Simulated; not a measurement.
# BGePH (doublet): wB97M-V, B2PLYP, RPA-PBE over vertical spin and charge gaps and displaced geometries, cc-pVDZ

How well do these functionals follow the top wave-function level for BGePH (doublet) over vertical spin and charge gaps and displaced geometries?

The runs use an electronic-structure code, Gaussian basis; cc-pVDZ, all electrons in the functionals, frozen cores in the correlation of double hybrids and RPA.

To be run: wB97M-V, B2PLYP, RPA-PBE, at charge 0, doublet; charge 0, quartet; charge 1, singlet; charge 1, triplet; displaced geometry v1; displaced geometry v2.

28 further runs of the same task are left out: 11 that didn't finish, 17 set aside as unsound or not needed. Runs told in other sessions of the task aren't counted.

## 1. The system

The geometry is a PBE0/def2-TZVP stationary point (not a proven minimum). No spin-orbit coupling is included. The filled d shell of Ge may be among the frozen orbitals whatever the setting's name suggests.

4 atoms, charge 0, spin multiplicity 2.

Atoms are counted from 1 here; the program's logs count them from 0.

Bond lengths: B1–Ge2 1.915 Å, B1–H4 1.182 Å, Ge2–P3 2.037 Å. Angles: Ge2–B1–H4 148.7°, B1–Ge2–P3 165.4°.

No dispersion term is added; wB97M-V holds VV10 nonlocal correlation.

The geometry shown and the zero of energy belong to the point charge 0, doublet. The yardstick, UCCSD(T), and other wave-function levels (R restricted, U unrestricted, valence and pair active spaces) come from earlier runs.

## 2. wB97M-V, charge 0, doublet

Input file in.yaml:

```yaml
crystal:
  periodic: [false, false, false]
  atoms:
    - {symbol: B, position_ang: [0.000018, -0.243966, 1.173147]}
    - {symbol: Ge, position_ang: [0.000018, 0.105928, -0.709609]}
    - {symbol: P, position_ang: [0.000010, -0.038223, -2.741853]}
    - {symbol: H, position_ang: [-0.000047, 0.176261, 2.278315]}
basis:
  gaussian: {orbitals: cc-pVDZ}
magnetization: {spin_polarized: true, initial_magnetization: 1}
hamiltonian: {xc: {name: wB97M-V}}
output: {forces: true, orbitals: {seedname: orbitals}}
```

Launch:

```
$ dft run in.yaml --threads 1 --pin off --events-out ev --progress --plain --max-ram 2393MiB
```

The log of the run, cut to the lines that bear on the results:

```text
Functional definition: wB97M-V
  name "wB97M-V"
  cite "Mardirossian & Head-Gordon, J. Chem. Phys. 144, 214110 (2016) doi:10.1063/1.4952647"
  cite "Becke, J. Chem. Phys. 107, 8554 (1997) doi:10.1063/1.475007"
  cite "Vydrov & Van Voorhis, J. Chem. Phys. 133, 244103 (2010) doi:10.1063/1.3521275"
  # Of w^i u^j: cxij and so on, Table III.
[...]
  gx(w, u) = 1 - cx + cx01*u + cx10*w
  gss(w, u) = css00 + css04*u^4 + css10*w + css20*w^2 + css43*w^4*u^3
  gos(w, u) = cos00 + cos10*w + (cos20 + cos21*u)*w^2 + (cos60 + cos61*u)*w^6
[...]
      + integral(e_c_pw_mod_opposite_spin*gos(b97_w_opposite, b97_u_opposite)) + vv10(b, c)
697 factors; integrals over basis functions are off by at most 1.3e-3 eV
196 factors; integrals over basis functions are off by at most 9.4e-6 eV
[...]
mean field -66490.71762949 eV, -2443.4888038568 hartree, gradient 4.2e-6 eV, S^2 0.824158; 6 other end points of the search recorded, 0 dependent functions left out
[...]
reference -66490.71766328 eV, -2443.4888050985 hartree; 27, 26 occupied and 37, 38 virtual orbitals, 697 factors
Total energy: -66490.71766328 eV, -2443.4888050985 hartree
Atom 0 at     0.000018    -0.243966     1.173147 Å, force     0.000005    -0.083247    -0.046498 eV/Å
Atom 1 at     0.000018     0.105928    -0.709609 Å, force    -0.000013     0.038569    -0.325453 eV/Å
Atom 2 at     0.000010    -0.038223    -2.741853 Å, force     0.000009    -0.003518     0.223834 eV/Å
Atom 3 at    -0.000047     0.176261     2.278315 Å, force    -0.000001     0.048196     0.148117 eV/Å
Dipole moment:    -0.000003     0.036982     0.444052 e Å
```

It took 48 s on 1 thread of Arm Neoverse V1, shared host; peak memory 0.29 GiB.

From the report: ⟨S²⟩ of the determinant 0.824 (pure doublet: 0.75).

## 3. wB97M-V, charge 0, quartet

in.yaml, as its differences from that of step 2:

```diff
@@ -9,4 +9,4 @@
   gaussian: {orbitals: cc-pVDZ}
-magnetization: {spin_polarized: true, initial_magnetization: 1}
+magnetization: {spin_polarized: true, initial_magnetization: 3}
 hamiltonian: {xc: {name: wB97M-V}}
-output: {forces: true, orbitals: {seedname: orbitals}}
+output: {orbitals: {seedname: orbitals}}
```

The command is unchanged.

The log of the run, cut to the lines that bear on the results:

```text
Functional definition: wB97M-V
  name "wB97M-V"
  cite "Mardirossian & Head-Gordon, J. Chem. Phys. 144, 214110 (2016) doi:10.1063/1.4952647"
  cite "Becke, J. Chem. Phys. 107, 8554 (1997) doi:10.1063/1.475007"
  cite "Vydrov & Van Voorhis, J. Chem. Phys. 133, 244103 (2010) doi:10.1063/1.3521275"
  # Of w^i u^j: cxij and so on, Table III.
[...]
  gx(w, u) = 1 - cx + cx01*u + cx10*w
  gss(w, u) = css00 + css04*u^4 + css10*w + css20*w^2 + css43*w^4*u^3
  gos(w, u) = cos00 + cos10*w + (cos20 + cos21*u)*w^2 + (cos60 + cos61*u)*w^6
[...]
      + integral(e_c_pw_mod_opposite_spin*gos(b97_w_opposite, b97_u_opposite)) + vv10(b, c)
697 factors; integrals over basis functions are off by at most 1.3e-3 eV
196 factors; integrals over basis functions are off by at most 9.4e-6 eV
[...]
mean field -66489.75147270 eV, -2443.4532982496 hartree, gradient 3.4e-6 eV, S^2 3.782041; 3 other end points of the search recorded, 0 dependent functions left out
reference -66489.75150622 eV, -2443.4532994812 hartree; 28, 25 occupied and 36, 39 virtual orbitals, 697 factors
Total energy: -66489.75150622 eV, -2443.4532994812 hartree
```

Wall time 65 s (1 thread of Arm Neoverse V1, shared host); peak memory 0.31 GiB.

From the report: ⟨S²⟩ of the determinant 3.782 (pure quartet: 3.75).

From charge 0, doublet: +93.2 kJ/mol.

## 4. wB97M-V, charge 1, singlet

in.yaml, as its differences from that of step 3:

```diff
@@ -9,3 +9,4 @@
   gaussian: {orbitals: cc-pVDZ}
-magnetization: {spin_polarized: true, initial_magnetization: 3}
+total_charge: 1
+magnetization: {spin_polarized: true, initial_magnetization: 0}
 hamiltonian: {xc: {name: wB97M-V}}
```

The command is unchanged.

The log of the run, cut to the lines that bear on the results:

```text
Functional definition: wB97M-V
  name "wB97M-V"
  cite "Mardirossian & Head-Gordon, J. Chem. Phys. 144, 214110 (2016) doi:10.1063/1.4952647"
  cite "Becke, J. Chem. Phys. 107, 8554 (1997) doi:10.1063/1.475007"
  cite "Vydrov & Van Voorhis, J. Chem. Phys. 133, 244103 (2010) doi:10.1063/1.3521275"
  # Of w^i u^j: cxij and so on, Table III.
[...]
  gx(w, u) = 1 - cx + cx01*u + cx10*w
  gss(w, u) = css00 + css04*u^4 + css10*w + css20*w^2 + css43*w^4*u^3
  gos(w, u) = cos00 + cos10*w + (cos20 + cos21*u)*w^2 + (cos60 + cos61*u)*w^6
[...]
      + integral(e_c_pw_mod_opposite_spin*gos(b97_w_opposite, b97_u_opposite)) + vv10(b, c)
697 factors; integrals over basis functions are off by at most 1.3e-3 eV
196 factors; integrals over basis functions are off by at most 9.4e-6 eV
[...]
mean field -66482.74274761 eV, -2443.1957323530 hartree, gradient 2.6e-5 eV, S^2 0.857747; 13 other end points of the search recorded, 0 dependent functions left out
reference -66482.74278222 eV, -2443.1957336252 hartree; 26, 26 occupied and 38, 38 virtual orbitals, 697 factors
Total energy: -66482.74278222 eV, -2443.1957336252 hartree
```

Run time: 84 s. Hardware: 1 thread of Arm Neoverse V1, shared host; peak memory 0.32 GiB.

From the report: ⟨S²⟩ of the determinant 0.858 (pure singlet: 0.00). The determinant of wB97M-V (⟨S²⟩ 0.86) is far from a pure spin state, so its energy mixes those of several spin states; that is harmless only where they are near-degenerate.

From charge 0, doublet: +769.5 kJ/mol.

## 5. wB97M-V, charge 1, triplet

in.yaml, as its differences from that of step 4:

```diff
@@ -10,4 +10,4 @@
 total_charge: 1
-magnetization: {spin_polarized: true, initial_magnetization: 0}
+magnetization: {spin_polarized: true, initial_magnetization: 2}
 hamiltonian: {xc: {name: wB97M-V}}
-output: {orbitals: {seedname: orbitals}}
+output: {forces: true, orbitals: {seedname: orbitals}}
```

Launched as before.

The log of the run, cut to the lines that bear on the results:

```text
Functional definition: wB97M-V
  name "wB97M-V"
  cite "Mardirossian & Head-Gordon, J. Chem. Phys. 144, 214110 (2016) doi:10.1063/1.4952647"
  cite "Becke, J. Chem. Phys. 107, 8554 (1997) doi:10.1063/1.475007"
  cite "Vydrov & Van Voorhis, J. Chem. Phys. 133, 244103 (2010) doi:10.1063/1.3521275"
  # Of w^i u^j: cxij and so on, Table III.
[...]
  gx(w, u) = 1 - cx + cx01*u + cx10*w
  gss(w, u) = css00 + css04*u^4 + css10*w + css20*w^2 + css43*w^4*u^3
  gos(w, u) = cos00 + cos10*w + (cos20 + cos21*u)*w^2 + (cos60 + cos61*u)*w^6
[...]
      + integral(e_c_pw_mod_opposite_spin*gos(b97_w_opposite, b97_u_opposite)) + vv10(b, c)
697 factors; integrals over basis functions are off by at most 1.3e-3 eV
196 factors; integrals over basis functions are off by at most 9.4e-6 eV
[...]
mean field -66482.09581912 eV, -2443.1719581696 hartree, gradient 3.1e-7 eV, S^2 2.019468; 6 other end points of the search recorded, 0 dependent functions left out
[...]
reference -66482.09585399 eV, -2443.1719594509 hartree; 27, 25 occupied and 37, 39 virtual orbitals, 697 factors
Total energy: -66482.09585399 eV, -2443.1719594509 hartree
Atom 0 at     0.000018    -0.243966     1.173147 Å, force    -0.000014    -0.023964     0.759013 eV/Å
Atom 1 at     0.000018     0.105928    -0.709609 Å, force     0.000003     0.234908     1.096526 eV/Å
Atom 2 at     0.000010    -0.038223    -2.741853 Å, force    -0.000000    -0.138538    -1.940281 eV/Å
Atom 3 at    -0.000047     0.176261     2.278315 Å, force     0.000012    -0.072407     0.084743 eV/Å
Dipole moment:    -0.000007    -0.001583     0.509504 e Å
```

It took 57 s on 1 thread of Arm Neoverse V1, shared host; peak memory 0.3 GiB.

From the report: ⟨S²⟩ of the determinant 2.019 (pure triplet: 2.00).

From charge 0, doublet: +831.9 kJ/mol.

## 6. wB97M-V, displaced geometry v1

Input file in.yaml:

```yaml
crystal:
  periodic: [false, false, false]
  atoms:
    - {symbol: B, position_ang: [0.002355, -0.245811, 1.195368]}
    - {symbol: Ge, position_ang: [0.001522, 0.087941, -0.698541]}
    - {symbol: P, position_ang: [0.049478, 0.003100, -2.773398]}
    - {symbol: H, position_ang: [-0.053356, 0.154770, 2.276572]}
basis:
  gaussian: {orbitals: cc-pVDZ}
magnetization: {spin_polarized: true, initial_magnetization: 1}
hamiltonian: {xc: {name: wB97M-V}}
output: {orbitals: {seedname: orbitals}}
```

Launched as before.

The log of the run, cut to the lines that bear on the results:

```text
Functional definition: wB97M-V
  name "wB97M-V"
  cite "Mardirossian & Head-Gordon, J. Chem. Phys. 144, 214110 (2016) doi:10.1063/1.4952647"
  cite "Becke, J. Chem. Phys. 107, 8554 (1997) doi:10.1063/1.475007"
  cite "Vydrov & Van Voorhis, J. Chem. Phys. 133, 244103 (2010) doi:10.1063/1.3521275"
  # Of w^i u^j: cxij and so on, Table III.
[...]
  gx(w, u) = 1 - cx + cx01*u + cx10*w
  gss(w, u) = css00 + css04*u^4 + css10*w + css20*w^2 + css43*w^4*u^3
  gos(w, u) = cos00 + cos10*w + (cos20 + cos21*u)*w^2 + (cos60 + cos61*u)*w^6
[...]
      + integral(e_c_pw_mod_opposite_spin*gos(b97_w_opposite, b97_u_opposite)) + vv10(b, c)
697 factors; integrals over basis functions are off by at most 1.2e-3 eV
196 factors; integrals over basis functions are off by at most 9.5e-6 eV
[...]
mean field -66490.67337397 eV, -2443.4871774961 hartree, gradient 6.0e-6 eV, S^2 0.902783; 6 other end points of the search recorded, 0 dependent functions left out
reference -66490.67340773 eV, -2443.4871787369 hartree; 27, 26 occupied and 37, 38 virtual orbitals, 697 factors
Total energy: -66490.67340773 eV, -2443.4871787369 hartree
```

Run time: 66 s. Hardware: 1 thread of Arm Neoverse V1, shared host; peak memory 0.31 GiB.

From the report: ⟨S²⟩ of the determinant 0.903 (pure doublet: 0.75).

From charge 0, doublet: +4.3 kJ/mol.

## 7. wB97M-V, displaced geometry v2

Input file in.yaml:

```yaml
crystal:
  periodic: [false, false, false]
  atoms:
    - {symbol: B, position_ang: [0.127481, -0.277182, 2.217240]}
    - {symbol: Ge, position_ang: [-0.037393, 0.081085, 0.346078]}
    - {symbol: P, position_ang: [0.039220, -0.095489, -1.694346]}
    - {symbol: H, position_ang: [0.122271, 0.063725, 3.344036]}
basis:
  gaussian: {orbitals: cc-pVDZ}
magnetization: {spin_polarized: true, initial_magnetization: 1}
hamiltonian: {xc: {name: wB97M-V}}
output: {forces: true, orbitals: {seedname: orbitals}}
```

The command is unchanged.

The log of the run, cut to the lines that bear on the results:

```text
Functional definition: wB97M-V
  name "wB97M-V"
  cite "Mardirossian & Head-Gordon, J. Chem. Phys. 144, 214110 (2016) doi:10.1063/1.4952647"
  cite "Becke, J. Chem. Phys. 107, 8554 (1997) doi:10.1063/1.475007"
  cite "Vydrov & Van Voorhis, J. Chem. Phys. 133, 244103 (2010) doi:10.1063/1.3521275"
  # Of w^i u^j: cxij and so on, Table III.
[...]
  gx(w, u) = 1 - cx + cx01*u + cx10*w
  gss(w, u) = css00 + css04*u^4 + css10*w + css20*w^2 + css43*w^4*u^3
  gos(w, u) = cos00 + cos10*w + (cos20 + cos21*u)*w^2 + (cos60 + cos61*u)*w^6
[...]
      + integral(e_c_pw_mod_opposite_spin*gos(b97_w_opposite, b97_u_opposite)) + vv10(b, c)
698 factors; integrals over basis functions are off by at most 7.1e-4 eV
196 factors; integrals over basis functions are off by at most 8.4e-6 eV
[...]
mean field -66490.71211314 eV, -2443.4886011344 hartree, gradient 8.0e-7 eV, S^2 0.855111; 6 other end points of the search recorded, 0 dependent functions left out
[...]
reference -66490.71214700 eV, -2443.4886023787 hartree; 27, 26 occupied and 37, 38 virtual orbitals, 698 factors
Total energy: -66490.71214700 eV, -2443.4886023787 hartree
Atom 0 at     0.127481    -0.277182     2.217240 Å, force     0.026793    -0.137508    -0.230752 eV/Å
Atom 1 at    -0.037393     0.081085     0.346078 Å, force     0.021844     0.014452    -0.413095 eV/Å
Atom 2 at     0.039220    -0.095489    -1.694346 Å, force    -0.025427     0.020262     0.389192 eV/Å
Atom 3 at     0.122271     0.063725     3.344036 Å, force    -0.023211     0.102794     0.254656 eV/Å
Dipole moment:    -0.003660     0.031837     0.439421 e Å
```

Run time: 80 s. Hardware: 1 thread of Arm Neoverse V1, shared host; peak memory 0.29 GiB.

From the report: ⟨S²⟩ of the determinant 0.855 (pure doublet: 0.75).

From charge 0, doublet: +0.5 kJ/mol.

## 8. B2PLYP, charge 0, doublet

Input file in.yaml:

```yaml
crystal:
  periodic: [false, false, false]
  atoms:
    - {symbol: B, position_ang: [0.000018, -0.243966, 1.173147]}
    - {symbol: Ge, position_ang: [0.000018, 0.105928, -0.709609]}
    - {symbol: P, position_ang: [0.000010, -0.038223, -2.741853]}
    - {symbol: H, position_ang: [-0.000047, 0.176261, 2.278315]}
basis:
  gaussian: {orbitals: cc-pVDZ}
magnetization: {spin_polarized: true, initial_magnetization: 1}
hamiltonian: {xc: {name: B2PLYP}}
correlation: {electrons: outside_noble_gas}
```

The command is unchanged.

The log of the run, cut to the lines that bear on the results:

```text
Functional definition: B2PLYP
  name "B2PLYP"
  cite "Grimme, J. Chem. Phys. 124, 034108 (2006) doi:10.1063/1.2148954"
  cite "Becke, Phys. Rev. A 38, 3098 (1988) doi:10.1103/PhysRevA.38.3098"
  cite "Lee, Yang & Parr, Phys. Rev. B 37, 785 (1988) doi:10.1103/PhysRevB.37.785"
[...]
697 factors; integrals over basis functions are off by at most 1.3e-3 eV
[...]
mean field -66476.80167926 eV, -2442.9774021181 hartree, gradient 2.1e-6 eV, S^2 1.152251; 7 other end points of the search recorded, 0 dependent functions left out
20 core orbitals not correlated: weight in the atoms' cores, before any rotation towards them, 0.997 or more for the frozen orbitals, at most 0.002 for the correlated occupied ones
reference -66476.80181624 eV, -2442.9774071523 hartree; 7, 6 occupied and 37, 38 virtual orbitals, 697 factors
second order -8.73289856 eV of doubles, -0.00000000 eV of singles
Total energy: -66479.15969885 eV, -2443.0640577400 hartree
```

Wall time 19 s (1 thread of Arm Neoverse V1, shared host).

From the report: ⟨S²⟩ of the determinant 1.152 (pure doublet: 0.75).

## 9. B2PLYP, charge 0, quartet

in.yaml, as its differences from that of step 8:

```diff
@@ -9,3 +9,3 @@
   gaussian: {orbitals: cc-pVDZ}
-magnetization: {spin_polarized: true, initial_magnetization: 1}
+magnetization: {spin_polarized: true, initial_magnetization: 3}
 hamiltonian: {xc: {name: B2PLYP}}
```

Same command.

The log of the run, cut to the lines that bear on the results:

```text
Functional definition: B2PLYP
  name "B2PLYP"
  cite "Grimme, J. Chem. Phys. 124, 034108 (2006) doi:10.1063/1.2148954"
  cite "Becke, Phys. Rev. A 38, 3098 (1988) doi:10.1103/PhysRevA.38.3098"
  cite "Lee, Yang & Parr, Phys. Rev. B 37, 785 (1988) doi:10.1103/PhysRevB.37.785"
[...]
697 factors; integrals over basis functions are off by at most 1.3e-3 eV
[...]
mean field -66475.96967998 eV, -2442.9468267087 hartree, gradient 3.4e-6 eV, S^2 3.808996; 2 other end points of the search recorded, 0 dependent functions left out
20 core orbitals not correlated: weight in the atoms' cores, before any rotation towards them, 0.998 or more for the frozen orbitals, at most 0.001 for the correlated occupied ones
reference -66475.96981710 eV, -2442.9468317477 hartree; 8, 5 occupied and 36, 39 virtual orbitals, 697 factors
second order -7.81875745 eV of doubles, -0.00000000 eV of singles
Total energy: -66478.08088161 eV, -2443.0244119376 hartree
```

Run time: 13 s. Hardware: 1 thread of Arm Neoverse V1, shared host.

From the report: ⟨S²⟩ of the determinant 3.809 (pure quartet: 3.75).

From charge 0, doublet: +104.1 kJ/mol.

## 10. B2PLYP, charge 1, singlet

in.yaml, as its differences from that of step 9:

```diff
@@ -9,3 +9,4 @@
   gaussian: {orbitals: cc-pVDZ}
-magnetization: {spin_polarized: true, initial_magnetization: 3}
+total_charge: 1
+magnetization: {spin_polarized: true, initial_magnetization: 0}
 hamiltonian: {xc: {name: B2PLYP}}
```

The command is unchanged.

The log of the run, cut to the lines that bear on the results:

```text
Functional definition: B2PLYP
  name "B2PLYP"
  cite "Grimme, J. Chem. Phys. 124, 034108 (2006) doi:10.1063/1.2148954"
  cite "Becke, Phys. Rev. A 38, 3098 (1988) doi:10.1103/PhysRevA.38.3098"
  cite "Lee, Yang & Parr, Phys. Rev. B 37, 785 (1988) doi:10.1103/PhysRevB.37.785"
[...]
697 factors; integrals over basis functions are off by at most 1.3e-3 eV
[...]
mean field -66469.06659163 eV, -2442.6931428909 hartree, gradient 2.7e-6 eV, S^2 1.116349; 13 other end points of the search recorded, 0 dependent functions left out
20 core orbitals not correlated: weight in the atoms' cores, before any rotation towards them, 0.998 or more for the frozen orbitals, at most 0.002 for the correlated occupied ones
reference -66469.06672557 eV, -2442.6931478130 hartree; 6, 6 occupied and 38, 38 virtual orbitals, 697 factors
second order -7.76037344 eV of doubles, -0.00000000 eV of singles
Total energy: -66471.16202640 eV, -2442.7701486982 hartree
```

Run time: 29 s. Hardware: 1 thread of Arm Neoverse V1, shared host.

From the report: ⟨S²⟩ of the determinant 1.116 (pure singlet: 0.00). The determinant of B2PLYP (⟨S²⟩ 1.12) is far from a pure spin state, so its energy mixes those of several spin states; that is harmless only where they are near-degenerate.

From charge 0, doublet: +771.7 kJ/mol.

## 11. B2PLYP, charge 1, triplet

in.yaml, as its differences from that of step 10:

```diff
@@ -10,3 +10,3 @@
 total_charge: 1
-magnetization: {spin_polarized: true, initial_magnetization: 0}
+magnetization: {spin_polarized: true, initial_magnetization: 2}
 hamiltonian: {xc: {name: B2PLYP}}
```

Same command.

The log of the run, cut to the lines that bear on the results:

```text
Functional definition: B2PLYP
  name "B2PLYP"
  cite "Grimme, J. Chem. Phys. 124, 034108 (2006) doi:10.1063/1.2148954"
  cite "Becke, Phys. Rev. A 38, 3098 (1988) doi:10.1103/PhysRevA.38.3098"
  cite "Lee, Yang & Parr, Phys. Rev. B 37, 785 (1988) doi:10.1103/PhysRevB.37.785"
[...]
697 factors; integrals over basis functions are off by at most 1.3e-3 eV
[...]
mean field -66468.52322671 eV, -2442.6731745985 hartree, gradient 2.9e-6 eV, S^2 2.167393; 6 other end points of the search recorded, 0 dependent functions left out
20 core orbitals not correlated: weight in the atoms' cores, before any rotation towards them, 0.998 or more for the frozen orbitals, at most 0.002 for the correlated occupied ones
reference -66468.52336041 eV, -2442.6731795118 hartree; 7, 5 occupied and 37, 39 virtual orbitals, 697 factors
second order -7.42046573 eV of doubles, -0.00000000 eV of singles
Total energy: -66470.52688616 eV, -2442.7468077250 hartree
```

It took 14 s on 1 thread of Arm Neoverse V1, shared host.

From the report: ⟨S²⟩ of the determinant 2.167 (pure triplet: 2.00).

From charge 0, doublet: +832.9 kJ/mol.

## 12. B2PLYP, displaced geometry v1

Input file in.yaml:

```yaml
crystal:
  periodic: [false, false, false]
  atoms:
    - {symbol: B, position_ang: [0.002355, -0.245811, 1.195368]}
    - {symbol: Ge, position_ang: [0.001522, 0.087941, -0.698541]}
    - {symbol: P, position_ang: [0.049478, 0.003100, -2.773398]}
    - {symbol: H, position_ang: [-0.053356, 0.154770, 2.276572]}
basis:
  gaussian: {orbitals: cc-pVDZ}
magnetization: {spin_polarized: true, initial_magnetization: 1}
hamiltonian: {xc: {name: B2PLYP}}
correlation: {electrons: outside_noble_gas}
```

Same command.

The log of the run, cut to the lines that bear on the results:

```text
Functional definition: B2PLYP
  name "B2PLYP"
  cite "Grimme, J. Chem. Phys. 124, 034108 (2006) doi:10.1063/1.2148954"
  cite "Becke, Phys. Rev. A 38, 3098 (1988) doi:10.1103/PhysRevA.38.3098"
  cite "Lee, Yang & Parr, Phys. Rev. B 37, 785 (1988) doi:10.1103/PhysRevB.37.785"
[...]
697 factors; integrals over basis functions are off by at most 1.2e-3 eV
[...]
mean field -66476.79803301 eV, -2442.9772681211 hartree, gradient 3.4e-6 eV, S^2 1.237570; 8 other end points of the search recorded, 0 dependent functions left out
20 core orbitals not correlated: weight in the atoms' cores, before any rotation towards them, 0.998 or more for the frozen orbitals, at most 0.001 for the correlated occupied ones
reference -66476.79817078 eV, -2442.9772731841 hartree; 7, 6 occupied and 37, 38 virtual orbitals, 697 factors
second order -8.64777720 eV of doubles, -0.00000000 eV of singles
Total energy: -66479.13307063 eV, -2443.0630791707 hartree
```

Run time: 21 s. Hardware: 1 thread of Arm Neoverse V1, shared host.

From the report: ⟨S²⟩ of the determinant 1.238 (pure doublet: 0.75).

From charge 0, doublet: +2.6 kJ/mol.

(Part 1 of 2 ends here.)
